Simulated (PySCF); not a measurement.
**ethyl methacrylate (C6H10O2): geometry, NMR shifts, spin-spin couplings, electronic excitations and core binding energies**

Aim: predict the NMR shifts, spin-spin couplings, electronic excitations and core binding energies of ethyl methacrylate (C6H10O2) (`C=C(C)C(=O)OCC`).

Programs: PySCF 2.14.0, with density-fitted response routines of our own. Each step states its level of theory. These are calculated values for one molecule in the gas phase, unless marked as measured. Atoms count from 0, in the outputs and in this text.

### Step 1. Starting geometry

18 atoms, charge 0, multiplicity 1; geometry from: GFN2-xTB.

Bonds of the start (Å): C0–C1 1.33, C1–C2 1.50, C1–C3 1.49, C3–O4 1.21, C3–O5 1.34, O5–C6 1.43, C6–C7 1.52, C0–H8 1.08, C0–H9 1.08, C2–H10 1.09, C2–H11 1.09, C2–H12 1.09, C6–H13 1.10, C6–H14 1.10, C7–H15 1.09, C7–H16 1.09, C7–H17 1.09.

### Step 2. Relaxing the molecule at PBE0-D3(BJ)/def2-SVP

The job: settings as JSON, then the geometry in Å.

```
{"job": {"xc": "PBE0", "basis": "def2-SVP", "d3": "d3bj", "grid": 1, "kind": "geom"}, "charge": 0, "multiplicity": 1}
C      1.797505     1.189401     0.592383
C      1.649379     0.073013    -0.112367
C      2.779115    -0.677403    -0.741680
C      0.308364    -0.534511    -0.333970
O      0.122245    -1.548763    -0.963073
O     -0.682263     0.160170     0.238434
C     -1.997469    -0.367397     0.067468
C     -2.976224     0.541009     0.787686
H      2.769404     1.626294     0.751130
H      0.955379     1.697183     1.028012
H      2.807020    -1.694782    -0.355254
H      3.728732    -0.188204    -0.545742
H      2.621739    -0.747940    -1.816499
H     -2.025120    -1.386093     0.471886
H     -2.219371    -0.424292    -1.004770
H     -2.927784     1.545451     0.375276
H     -2.734447     0.587288     1.846282
H     -3.984963     0.155892     0.669819
```

**Question.** This job is followed by: GIAO PBE0/pcSseg-1 NMR shielding, non-relativistic, gas phase; B3LYP/pcJ-1 indirect spin-spin coupling, non-relativistic, gas phase; TDDFT B3LYP/def2-SVPD, vertical, gas phase, core orbitals frozen in the response; delta-SCF UKS SCAN, pcX-2 on the ionised atom, pcseg-1 elsewhere, spin-free X2C. What will the session give for the following? rotational constants (main isotopes); 13C shifts against TMS (PBE0/pcSseg-1); 1H shifts against TMS (PBE0/pcSseg-1, means over atoms taken as alike); 17O shifts against H2O (PBE0/pcSseg-1); largest coupling of the table (B3LYP/pcJ-1); lowest singlet (B3LYP/def2-SVPD); brightest single state of those computed; lowest triplet; vertical ionisation energy (ΔSCF); vertical electron affinity (ΔSCF); C1s binding energies, SCAN/pcX-2; O1s binding energies, SCAN/pcX-2.

The runs gave:

| quantity | value |
| --- | --- |
| rotational constants (main isotopes) | 4.39, 1.20, 0.96 GHz |
| 13C shifts against TMS (PBE0/pcSseg-1) | 169.9, 145.0, 133.2, 61.2, 21.4, 15.3 ppm |
| 1H shifts against TMS (PBE0/pcSseg-1, means over atoms taken as alike) | 6.51, 5.93, 3.91, 1.94, 1.35 ppm |
| 17O shifts against H2O (PBE0/pcSseg-1) | 434.4, 200.6 ppm |
| largest coupling of the table (B3LYP/pcJ-1) | 1J(C,H) C0–H9, 172.9 Hz |
| lowest singlet (B3LYP/def2-SVPD) | 4.84 eV (256 nm), f = 0.000 |
| brightest single state of those computed | state 2, 5.86 eV, f = 0.192 |
| lowest triplet | 3.75 eV |
| vertical ionisation energy (ΔSCF) | 10.10 eV |
| vertical electron affinity (ΔSCF) | -0.57 eV (unbound: the value hangs on the basis) |
| C1s binding energies, SCAN/pcX-2 | C3 294.13, C6 292.38, C7 291.01, C1 290.98, C2 290.81, C0 290.30 eV |
| O1s binding energies, SCAN/pcX-2 | O5 539.09, O4 537.26 eV |

Over 8 steps the energy fell by 0.038 eV; of the close pairs, C0–H8 changed most, 1.077 to 1.093 Å. No frequency check was run at this level, so the end point may be a saddle. The most deshielded carbon is C3 (ester carbonyl carbon), at 169.9 ppm: it is a carbonyl in resonance with an O or N lone pair, the region of acids, esters and amides. At PBE0/pcSseg-1: The widest tensor belongs to O4: span 705 ppm, with a paramagnetic part of -504 ppm. Couplings across rotatable bonds belong to this one conformer; where others are populated, the observed values are averages. The lowest singlet, at 4.84 eV, is HOMO−1→LUMO 0.98 and is dark; of the 10 states computed, the strongest absorption comes from state 2 at 5.86 eV. The lowest triplet lies 1.08 eV below the lowest singlet (triplets in Tamm-Dancoff, singlets in full TDDFT). The orbital energy would give 7.57 eV for ionisation, ΔSCF gives 10.10 eV. In this run the hole sits in HOMO−1, not in the HOMO; unless the two are degenerate, this need not be the first ionisation. The dipole moment, 1.95 D, compares with 2.15 D measured (one conformer here). C3 (ester carbonyl carbon) binds its C1s electron 3.83 eV more tightly than C0 (β carbon of a C=C–C=O unit). The O1s levels kept as sound span 1.84 eV, from O4 (ester carbonyl oxygen) up to O5 (ester alkoxy oxygen).

**Sources of the measured values.**

From Muller, Mokrushina, Arlt, J. Chem. Eng. Data 57 (2012) 1231, supporting information: dipole moment (phase not stated) 2.15 D.

Time and hardware: 5 timed runs behind this (inputs of 18 atoms) needed 26 s to 5.4 min of wall time each (median 1.7 min), on one thread (processor not recorded). Among them: PBE0/pcSseg-1 NMR shielding, 26 s; B3LYP/pcJ-1 indirect spin-spin coupling, 93 s; PBE0-D3(BJ)/def2-SVP geometry optimisation, 1.8 min; TDDFT B3LYP/def2-SVPD, 5.4 min. This isn't a like-for-like benchmark.
